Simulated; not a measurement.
Crystal: Zr2BN.

```
Zr N B
1.0
     1.66778    0.96289    5.53544
    -1.66778    0.96289    5.53544
     0.00000   -1.92579    5.53544
Zr N B
2 1 1
Direct
  0.74754 0.74754 0.74754
  0.25246 0.25246 0.25246
  0.00000 0.00000 0.00000
  0.50000 0.50000 0.50000
```

The cell comes from a database or a generator and needn't be the stable form of this composition.

Base run:

```yaml
Program: an electronic-structure code
Functional: PBEsol
Potentials_or_basis: all-electron LAPW, scalar-relativistic
Cutoff: 249 eV
Density_cutoff: 995 eV
Basis_error_allowed: 0.002 eV/atom
k_mesh: 9 × 9 × 9
Occupations: fermi-dirac, width 0.05 eV
Spin: no spin polarisation
Hubbard_terms: Zr d U = 8 eV
```

Its results: pressure 8.2 GPa; largest force 0.956 eV/Å.

**Question.** After a change of settings the same cell gave: pressure -9.3 GPa; largest force 0.306 eV/Å. Which change was it?
A. potentials or basis from all-electron LAPW, scalar-relativistic to all-electron PAW datasets made for the crystal; hubbard terms from Zr d U = 8 eV to none
B. k mesh from 9 × 9 × 9 to 7 × 7 × 7; hubbard terms from Zr d U = 8 eV to none
C. functional from PBEsol to LDA; hubbard terms from Zr d U = 8 eV to none
D. basis error allowed from 0.002 eV/atom to 0.001 eV/atom; hubbard terms from Zr d U = 8 eV to none

**Answer.** C.

Caveats: U is the effective U less J, on atomic orbitals that reach past the spheres (some runs); U without spin polarisation on a metal has little footing (some runs).

Not every run made on this cell is shown here.

Timing: 9 timed runs behind this (inputs of 4 atoms) took 6.5 to 43 s of wall time each (median 32 s), on 2 threads of various AMD EPYC, Arm Neoverse and Intel Xeon processors. Of these: PBEsol band structure (2 runs), 6.5 to 32 s each; LDA band structure, 32 s; PBEsol single point, 43 s. The times give a sense of scale, and aren't a controlled comparison. The hosts were shared, and the program was a development build.
